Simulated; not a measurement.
# SiGeO (singlet): one geometry, many settings, part 2 of 2

Gaussian basis; the settings change from run to run.

## (6) CCSDT on RHF/cc-pVDZ

in.yaml reads:

```yaml
crystal:
  periodic: [false, false, false]
  atoms:
    - {symbol: Ge, position_ang: [0.000000, 0.000000, 2.061200]}
    - {symbol: Si, position_ang: [0.000000, 0.000000, -0.273700]}
    - {symbol: O, position_ang: [0.000000, 0.000000, -1.787500]}
basis:
  gaussian: {orbitals: cc-pVDZ}
magnetization: {spin_polarized: false}
correlation: {method: ccsdt, electrons: outside_noble_gas, diis_vectors: 2}
accuracy: high
scf: {lower_state_search: off}
```

Run with:

```console
$ dft run in.yaml --threads 1 --pin off --events-out ev --progress --plain --max-ram 2393MiB
```

What it wrote:

```text
Functional definition: HF
  name "HF"
  cite "Fock, Z. Phys. 61, 126 (1930) doi:10.1007/BF01340294"
  parent pbe
  exchange = exact_x
  correlation = 0
these checks for a lower state are left out or cut short: stability, starts, cluster_reference, orbital_swaps, neighbouring_geometries, increment
1115 factors; integrals over basis functions are off by at most 4.4e-9 eV
mean field evaluation 1: about -66364.3070 eV, gradient 4.6e1 eV
mean field evaluation 2: about -66364.4750 eV, gradient 4.7e1 eV
mean field evaluation 4: about -66369.6928 eV, gradient 3.5e0 eV
mean field evaluation 8: about -66369.7996 eV, gradient 3.1e-1 eV
mean field evaluation 16: about -66369.8002 eV, gradient 5.7e-7 eV
mean field -66369.80023553 eV, -2439.0451715894 hartree, gradient 3.1e-8 eV, S^2 0.000000; 0 other end points of the search recorded, 0 dependent functions left out
20 core orbitals not correlated: weight in the atoms' cores, before any rotation towards them, 1.000 or more for the frozen orbitals, at most 0.000 for the correlated occupied ones
reference -66369.80023553 eV, -2439.0451715894 hartree; 7, 7 occupied and 32, 32 virtual orbitals, 1115 factors
second order -9.34137586 eV of doubles, -0.00000000 eV of singles
cycle   1  -9.20452784 eV  change    1.4e-1 eV  update   1.8e-1
cycle   2  -9.82526550 eV  change   -6.2e-1 eV  update   1.4e-1
cycle   3  -10.31069958 eV  change   -4.9e-1 eV  update   5.4e-2
cycle   4  -10.24250296 eV  change    6.8e-2 eV  update   2.9e-2
cycle   5  -10.34737127 eV  change   -1.0e-1 eV  update   2.5e-2
cycle   6  -10.36218831 eV  change   -1.5e-2 eV  update   1.4e-2
cycle   7  -10.35519958 eV  change    7.0e-3 eV  update   1.3e-2
cycle   8  -10.35676109 eV  change   -1.6e-3 eV  update   1.2e-2
cycle   9  -10.35798560 eV  change   -1.2e-3 eV  update   1.1e-2
cycle  10  -10.35540055 eV  change    2.6e-3 eV  update   1.1e-2
cycle  11  -10.36018175 eV  change   -4.8e-3 eV  update   1.1e-2
cycle  12  -10.36179964 eV  change   -1.6e-3 eV  update   9.9e-3
cycle  13  -10.36528506 eV  change   -3.5e-3 eV  update   9.9e-3
cycle  14  -10.37333704 eV  change   -8.1e-3 eV  update   9.5e-3
cycle  15  -10.36741997 eV  change    5.9e-3 eV  update   9.1e-3
cycle  16  -10.37854136 eV  change   -1.1e-2 eV  update   8.8e-3
cycle  17  -10.37450636 eV  change    4.0e-3 eV  update   8.2e-3
cycle  18  -10.38433595 eV  change   -9.8e-3 eV  update   8.0e-3
cycle  19  -10.39229632 eV  change   -8.0e-3 eV  update   7.0e-3
cycle  20  -10.39670776 eV  change   -4.4e-3 eV  update   6.9e-3
cycle  21  -10.39812750 eV  change   -1.4e-3 eV  update   5.3e-3
cycle  22  -10.40363391 eV  change   -5.5e-3 eV  update   5.5e-3
cycle  23  -10.39980448 eV  change    3.8e-3 eV  update   3.8e-3
cycle  24  -10.40477180 eV  change   -5.0e-3 eV  update   4.0e-3
cycle  25  -10.40455090 eV  change    2.2e-4 eV  update   3.3e-3
cycle  26  -10.40568990 eV  change   -1.1e-3 eV  update   3.5e-3
cycle  27  -10.40887187 eV  change   -3.2e-3 eV  update   2.9e-3
cycle  28  -10.40727618 eV  change    1.6e-3 eV  update   2.8e-3
cycle  29  -10.40803121 eV  change   -7.6e-4 eV  update   2.5e-3
cycle  30  -10.40842422 eV  change   -3.9e-4 eV  update   2.5e-3
cycle  31  -10.40858192 eV  change   -1.6e-4 eV  update   2.3e-3
cycle  32  -10.41065479 eV  change   -2.1e-3 eV  update   2.3e-3
cycle  33  -10.41263928 eV  change   -2.0e-3 eV  update   2.2e-3
cycle  34  -10.41129902 eV  change    1.3e-3 eV  update   2.2e-3
cycle  35  -10.41462386 eV  change   -3.3e-3 eV  update   2.1e-3
cycle  36  -10.41285344 eV  change    1.8e-3 eV  update   1.7e-3
cycle  37  -10.41579119 eV  change   -2.9e-3 eV  update   1.7e-3
cycle  38  -10.41659841 eV  change   -8.1e-4 eV  update   1.4e-3
cycle  39  -10.41771477 eV  change   -1.1e-3 eV  update   1.5e-3
cycle  40  -10.41903792 eV  change   -1.3e-3 eV  update   1.0e-3
cycle  41  -10.41896247 eV  change    7.5e-5 eV  update   1.0e-3
cycle  42  -10.41875085 eV  change    2.1e-4 eV  update   7.3e-4
cycle  43  -10.41912200 eV  change   -3.7e-4 eV  update   7.2e-4
cycle  44  -10.41908492 eV  change    3.7e-5 eV  update   6.4e-4
cycle  45  -10.41955735 eV  change   -4.7e-4 eV  update   6.5e-4
cycle  46  -10.42018135 eV  change   -6.2e-4 eV  update   6.1e-4
cycle  47  -10.41970824 eV  change    4.7e-4 eV  update   6.1e-4
cycle  48  -10.42017617 eV  change   -4.7e-4 eV  update   5.4e-4
cycle  49  -10.42002048 eV  change    1.6e-4 eV  update   5.0e-4
cycle  50  -10.42049104 eV  change   -4.7e-4 eV  update   4.8e-4
cycle  51  -10.42091589 eV  change   -4.2e-4 eV  update   4.5e-4
cycle  52  -10.42147993 eV  change   -5.6e-4 eV  update   4.6e-4
cycle  53  -10.42158098 eV  change   -1.0e-4 eV  update   3.6e-4
cycle  54  -10.42192142 eV  change   -3.4e-4 eV  update   3.6e-4
cycle  55  -10.42171255 eV  change    2.1e-4 eV  update   2.3e-4
cycle  56  -10.42195994 eV  change   -2.5e-4 eV  update   2.3e-4
cycle  57  -10.42196896 eV  change   -9.0e-6 eV  update   1.9e-4
cycle  58  -10.42214081 eV  change   -1.7e-4 eV  update   2.0e-4
cycle  59  -10.42233971 eV  change   -2.0e-4 eV  update   1.6e-4
cycle  60  -10.42222252 eV  change    1.2e-4 eV  update   1.7e-4
cycle  61  -10.42226913 eV  change   -4.7e-5 eV  update   1.3e-4
cycle  62  -10.42227658 eV  change   -7.4e-6 eV  update   1.2e-4
cycle  63  -10.42232541 eV  change   -4.9e-5 eV  update   1.2e-4
cycle  64  -10.42243810 eV  change   -1.1e-4 eV  update   1.2e-4
cycle  65  -10.42259428 eV  change   -1.6e-4 eV  update   1.1e-4
cycle  66  -10.42253146 eV  change    6.3e-5 eV  update   1.1e-4
cycle  67  -10.42267132 eV  change   -1.4e-4 eV  update   9.8e-5
cycle  68  -10.42261377 eV  change    5.8e-5 eV  update   7.1e-5
cycle  69  -10.42272380 eV  change   -1.1e-4 eV  update   6.8e-5
cycle  70  -10.42276108 eV  change   -3.7e-5 eV  update   5.5e-5
cycle  71  -10.42281771 eV  change   -5.7e-5 eV  update   6.4e-5
cycle  72  -10.42285785 eV  change   -4.0e-5 eV  update   4.0e-5
cycle  73  -10.42284274 eV  change    1.5e-5 eV  update   4.1e-5
cycle  74  -10.42284499 eV  change   -2.2e-6 eV  update   2.7e-5
cycle  75  -10.42284990 eV  change   -4.9e-6 eV  update   2.6e-5
cycle  76  -10.42286803 eV  change   -1.8e-5 eV  update   2.4e-5
cycle  77  -10.42288482 eV  change   -1.7e-5 eV  update   2.5e-5
cycle  78  -10.42292611 eV  change   -4.1e-5 eV  update   2.4e-5
cycle  79  -10.42290195 eV  change    2.4e-5 eV  update   2.3e-5
cycle  80  -10.42292687 eV  change   -2.5e-5 eV  update   1.9e-5
cycle  81  -10.42292228 eV  change    4.6e-6 eV  update   1.5e-5
cycle  82  -10.42295337 eV  change   -3.1e-5 eV  update   1.5e-5
cycle  83  -10.42296829 eV  change   -1.5e-5 eV  update   1.1e-5
cycle  84  -10.42297557 eV  change   -7.3e-6 eV  update   1.4e-5
cycle  85  -10.42297679 eV  change   -1.2e-6 eV  update   6.8e-6
cycle  86  -10.42297709 eV  change   -3.0e-7 eV  update   6.7e-6
cycle  87  -10.42297746 eV  change   -3.6e-7 eV  update   4.2e-6
cycle  88  -10.42297873 eV  change   -1.3e-6 eV  update   4.1e-6
cycle  89  -10.42298391 eV  change   -5.2e-6 eV  update   3.9e-6
cycle  90  -10.42298459 eV  change   -6.8e-7 eV  update   4.0e-6
cycle  91  -10.42299072 eV  change   -6.1e-6 eV  update   3.8e-6
cycle  92  -10.42298742 eV  change    3.3e-6 eV  update   3.2e-6
cycle  93  -10.42299080 eV  change   -3.4e-6 eV  update   2.6e-6
cycle  94  -10.42299105 eV  change   -2.5e-7 eV  update   2.1e-6
cycle  95  -10.42299585 eV  change   -4.8e-6 eV  update   2.2e-6
cycle  96  -10.42299804 eV  change   -2.2e-6 eV  update   1.5e-6
cycle  97  -10.42299783 eV  change    2.1e-7 eV  update   1.8e-6
cycle  98  -10.42299785 eV  change   -2.3e-8 eV  update   8.9e-7
cycle  99  -10.42299804 eV  change   -1.9e-7 eV  update   8.2e-7
cycle 100  -10.42299832 eV  change   -2.8e-7 eV  update   6.5e-7
cycle 101  -10.42299874 eV  change   -4.2e-7 eV  update   6.4e-7
cycle 102  -10.42300000 eV  change   -1.3e-6 eV  update   6.1e-7
cycle 103  -10.42299960 eV  change    4.0e-7 eV  update   6.0e-7
cycle 104  -10.42300017 eV  change   -5.7e-7 eV  update   5.2e-7
cycle 105  -10.42300003 eV  change    1.4e-7 eV  update   4.0e-7
cycle 106  -10.42300044 eV  change   -4.1e-7 eV  update   3.7e-7
cycle 107  -10.42300064 eV  change   -1.9e-7 eV  update   3.2e-7
cycle 108  -10.42300112 eV  change   -4.8e-7 eV  update   3.6e-7
cycle 109  -10.42300120 eV  change   -8.2e-8 eV  update   2.6e-7
cycle 110  -10.42300119 eV  change    8.8e-9 eV  update   2.6e-7
cycle 111  -10.42300120 eV  change   -8.3e-9 eV  update   1.7e-7
cycle 112  -10.42300122 eV  change   -1.9e-8 eV  update   1.6e-7
cycle 113  -10.42300126 eV  change   -3.8e-8 eV  update   1.5e-7
cycle 114  -10.42300134 eV  change   -8.5e-8 eV  update   1.5e-7
cycle 115  -10.42300138 eV  change   -3.8e-8 eV  update   1.4e-7
cycle 116  -10.42300137 eV  change    1.1e-8 eV  update   1.4e-7
cycle 117  -10.42300141 eV  change   -4.0e-8 eV  update   1.2e-7
cycle 118  -10.42300141 eV  change   -2.6e-9 eV  update   1.1e-7
cycle 119  -10.42300150 eV  change   -8.8e-8 eV  update   1.1e-7
cycle 120  -10.42300153 eV  change   -2.9e-8 eV  update   1.1e-7
cycle 121  -10.42300161 eV  change   -7.9e-8 eV  update   1.1e-7
cycle 122  -10.42300161 eV  change   -3.7e-9 eV  update   9.6e-8
cycle 123  -10.42300163 eV  change   -2.3e-8 eV  update   8.7e-8
cycle 124  -10.42300165 eV  change   -1.1e-8 eV  update   7.4e-8
cycle 125  -10.42300169 eV  change   -4.2e-8 eV  update   7.3e-8
cycle 126  -10.42300170 eV  change   -1.5e-8 eV  update   6.7e-8
cycle 127  -10.42300176 eV  change   -5.7e-8 eV  update   7.3e-8
cycle 128  -10.42300175 eV  change    7.7e-9 eV  update   6.4e-8
cycle 129  -10.42300176 eV  change   -6.7e-9 eV  update   6.0e-8
cycle 130  -10.42300177 eV  change   -1.2e-8 eV  update   5.2e-8
cycle 131  -10.42300178 eV  change   -7.8e-9 eV  update   5.0e-8
cycle 132  -10.42300181 eV  change   -3.3e-8 eV  update   4.9e-8
cycle 133  -10.42300183 eV  change   -1.7e-8 eV  update   5.1e-8
cycle 134  -10.42300183 eV  change   -2.8e-9 eV  update   4.7e-8
cycle 135  -10.42300184 eV  change   -6.4e-9 eV  update   4.5e-8
cycle 136  -10.42300185 eV  change   -7.1e-9 eV  update   4.0e-8
cycle 137  -10.42300185 eV  change   -5.7e-9 eV  update   3.8e-8
cycle 138  -10.42300189 eV  change   -3.6e-8 eV  update   3.8e-8
cycle 139  -10.42300188 eV  change    5.2e-9 eV  update   3.7e-8
cycle 140  -10.42300191 eV  change   -2.7e-8 eV  update   3.8e-8
cycle 141  -10.42300191 eV  change    3.6e-9 eV  update   3.4e-8
cycle 142  -10.42300191 eV  change   -7.2e-9 eV  update   3.0e-8
cycle 143  -10.42300192 eV  change   -9.9e-9 eV  update   2.7e-8
cycle 144  -10.42300194 eV  change   -1.7e-8 eV  update   2.7e-8
cycle 145  -10.42300194 eV  change   -2.8e-9 eV  update   2.5e-8
cycle 146  -10.42300196 eV  change   -1.9e-8 eV  update   2.7e-8
cycle 147  -10.42300195 eV  change    8.6e-9 eV  update   2.3e-8
cycle 148  -10.42300196 eV  change   -7.0e-9 eV  update   2.1e-8
cycle 149  -10.42300196 eV  change   -4.7e-9 eV  update   2.0e-8
cycle 150  -10.42300197 eV  change   -6.2e-9 eV  update   1.9e-8
cycle 151  -10.42300198 eV  change   -1.3e-8 eV  update   1.9e-8
cycle 152  -10.42300199 eV  change   -1.4e-9 eV  update   1.9e-8
cycle 153  -10.42300198 eV  change   6.7e-10 eV  update   1.7e-8
cycle 154  -10.42300199 eV  change   -3.7e-9 eV  update   1.6e-8
cycle 155  -10.42300199 eV  change   -1.5e-9 eV  update   1.5e-8
cycle 156  -10.42300200 eV  change   -5.4e-9 eV  update   1.4e-8
cycle 157  -10.42300201 eV  change   -1.1e-8 eV  update   1.4e-8
cycle 158  -10.42300200 eV  change    3.4e-9 eV  update   1.4e-8
cycle 159  -10.42300201 eV  change   -6.8e-9 eV  update   1.4e-8
cycle 160  -10.42300201 eV  change    1.1e-9 eV  update   1.3e-8
cycle 161  -10.42300201 eV  change   -2.8e-9 eV  update   1.1e-8
cycle 162  -10.42300202 eV  change   -5.0e-9 eV  update   1.1e-8
cycle 163  -10.42300202 eV  change   -7.5e-9 eV  update   1.1e-8
cycle 164  -10.42300203 eV  change   -1.2e-9 eV  update   1.1e-8
cycle 165  -10.42300203 eV  change   -5.8e-9 eV  update   1.1e-8
cycle 166  -10.42300203 eV  change    2.5e-9 eV  update   9.0e-9
cycle 167  -10.42300203 eV  change   -3.9e-9 eV  update   8.5e-9
cycle 168  -10.42300203 eV  change   -1.7e-9 eV  update   8.0e-9
cycle 169  -10.42300204 eV  change   -6.4e-9 eV  update   8.1e-9
cycle 170  -10.42300204 eV  change   -3.5e-9 eV  update   7.5e-9
cycle 171  -10.42300204 eV  change  -3.7e-10 eV  update   7.5e-9
cycle 172  -10.42300204 eV  change  -4.0e-10 eV  update   6.2e-9
cycle 173  -10.42300205 eV  change   -1.2e-9 eV  update   5.9e-9
cycle 174  -10.42300205 eV  change   -1.1e-9 eV  update   5.5e-9
cycle 175  -10.42300205 eV  change   -3.7e-9 eV  update   5.6e-9
cycle 176  -10.42300205 eV  change   -1.9e-9 eV  update   5.3e-9
cycle 177  -10.42300205 eV  change   2.6e-10 eV  update   5.4e-9
cycle 178  -10.42300205 eV  change   -1.4e-9 eV  update   4.8e-9
cycle 179  -10.42300205 eV  change  -5.0e-14 eV  update   4.4e-9
cycle 180  -10.42300206 eV  change   -1.7e-9 eV  update   4.2e-9
cycle 181  -10.42300206 eV  change   -1.5e-9 eV  update   4.1e-9
cycle 182  -10.42300206 eV  change   -3.0e-9 eV  update   4.1e-9
cycle 183  -10.42300206 eV  change  -4.1e-10 eV  update   4.0e-9
cycle 184  -10.42300206 eV  change   -1.1e-9 eV  update   3.7e-9
cycle 185  -10.42300206 eV  change  -1.5e-11 eV  update   3.2e-9
cycle 186  -10.42300206 eV  change   -1.6e-9 eV  update   3.0e-9
cycle 187  -10.42300206 eV  change  -4.3e-10 eV  update   2.8e-9
cycle 188  -10.42300207 eV  change   -3.3e-9 eV  update   3.0e-9
cycle 189  -10.42300207 eV  change   1.9e-10 eV  update   2.7e-9
cycle 190  -10.42300207 eV  change  -5.5e-10 eV  update   2.6e-9
cycle 191  -10.42300207 eV  change  -4.0e-10 eV  update   2.1e-9
cycle 192  -10.42300207 eV  change  -3.9e-10 eV  update   2.0e-9
cycle 193  -10.42300207 eV  change  -8.2e-10 eV  update   1.9e-9
cycle 194  -10.42300207 eV  change   -1.3e-9 eV  update   2.0e-9
cycle 195  -10.42300207 eV  change   7.6e-11 eV  update   1.8e-9
cycle 196  -10.42300207 eV  change  -3.9e-10 eV  update   1.8e-9
cycle 197  -10.42300207 eV  change  -1.9e-10 eV  update   1.6e-9
cycle 198  -10.42300207 eV  change  -1.4e-10 eV  update   1.5e-9
cycle 199  -10.42300207 eV  change  -9.0e-10 eV  update   1.4e-9
cycle 200  -10.42300207 eV  change  -1.6e-10 eV  update   1.4e-9
cycle 201  -10.42300207 eV  change  -9.4e-10 eV  update   1.4e-9
cycle 202  -10.42300207 eV  change   2.5e-11 eV  update   1.4e-9
cycle 203  -10.42300207 eV  change  -2.0e-10 eV  update   1.2e-9
cycle 204  -10.42300207 eV  change  -2.6e-10 eV  update   1.1e-9
cycle 205  -10.42300207 eV  change  -5.9e-10 eV  update   1.1e-9
cycle 206  -10.42300207 eV  change  -1.3e-10 eV  update   1.0e-9
cycle 207  -10.42300208 eV  change   -1.1e-9 eV  update   1.1e-9
cycle 208  -10.42300207 eV  change   4.5e-10 eV  update  9.7e-10
cycle 209  -10.42300207 eV  change  -3.8e-10 eV  update  9.1e-10
cycle 210  -10.42300208 eV  change  -1.5e-10 eV  update  8.0e-10
cycle 211  -10.42300208 eV  change  -2.6e-10 eV  update  7.6e-10
cycle 212  -10.42300208 eV  change  -4.6e-10 eV  update  7.3e-10
cycle 213  -10.42300208 eV  change  -3.4e-10 eV  update  7.7e-10
cycle 214  -10.42300208 eV  change   1.6e-10 eV  update  6.7e-10
cycle 215  -10.42300208 eV  change  -2.3e-10 eV  update  6.7e-10
cycle 216  -10.42300208 eV  change  -1.1e-11 eV  update  5.8e-10
cycle 217  -10.42300208 eV  change  -1.6e-10 eV  update  5.6e-10
cycle 218  -10.42300208 eV  change  -3.6e-10 eV  update  5.5e-10
cycle 219  -10.42300208 eV  change  -7.6e-12 eV  update  5.5e-10
cycle 220  -10.42300208 eV  change  -2.2e-10 eV  update  5.3e-10
cycle 221  -10.42300208 eV  change   2.1e-11 eV  update  5.1e-10
cycle 222  -10.42300208 eV  change  -5.2e-11 eV  update  4.4e-10
cycle 223  -10.42300208 eV  change  -1.3e-10 eV  update  4.3e-10
cycle 224  -10.42300208 eV  change  -2.2e-10 eV  update  4.2e-10
cycle 225  -10.42300208 eV  change  -8.7e-11 eV  update  4.2e-10
cycle 226  -10.42300208 eV  change  -2.7e-10 eV  update  4.3e-10
cycle 227  -10.42300208 eV  change   1.4e-10 eV  update  3.8e-10
cycle 228  -10.42300208 eV  change  -1.4e-10 eV  update  3.5e-10
cycle 229  -10.42300208 eV  change  -4.7e-11 eV  update  3.3e-10
cycle 230  -10.42300208 eV  change  -2.4e-10 eV  update  3.2e-10
cycle 231  -10.42300208 eV  change  -1.7e-10 eV  update  3.1e-10
cycle 232  -10.42300208 eV  change  -1.1e-10 eV  update  3.2e-10
cycle 233  -10.42300208 eV  change   3.6e-11 eV  update  2.7e-10
cycle 234  -10.42300208 eV  change  -9.2e-11 eV  update  2.5e-10
cycle 235  -10.42300208 eV  change  -1.4e-11 eV  update  2.2e-10
WARN: these amplitudes may be one of several solutions (largest doubles amplitude 0.52, level shift 0.00 eV)
Total energy: -66380.22323761 eV, -2439.4282098508 hartree
Checks for a lower state left out: stability, starts, cluster_reference, orbital_swaps, neighbouring_geometries, increment
```

It took 1.9 min on 1 thread of Arm Neoverse V1, shared host.

From the report: correlation -10.4230 eV; T1 0.031; largest double amplitude 0.52. The report flags that the cluster equations may have other roots.

## (7) The runs in one table

 † marks a result that the program doubts.

```
                                       level         correlated  functions  energy (eV)     time
                                CISD/cc-pVDZ  outside noble gas         59  -66378.4622      7 s
                       CASSCF(4,5)/cc-pVDZ †                            59  -66371.6930     12 s
BCCD on UHF/6-31G* (beside a point charge) †  outside noble gas         69  -66373.6083     37 s
                    CCSD(T) on UHF/cc-pVDZ †            valence         59  -66381.1623     43 s
                      CCSDT on RHF/cc-pVDZ †  outside noble gas         59  -66380.2232  1.9 min
```

## (8) Outcome

This closing draws on all 2 parts.

| quantity | value |
| --- | --- |
| runs | 5 |
| quickest | CISD/cc-pVDZ, 7 s |
| slowest | CCSDT on RHF/cc-pVDZ †, 1.9 min |

**Reading.** Total energies in different bases, with other cores or another treatment of relativity can't be set against each other. CCSDT on RHF/cc-pVDZ † took 16 times as long as CISD/cc-pVDZ; the jobs differ in more than the method.
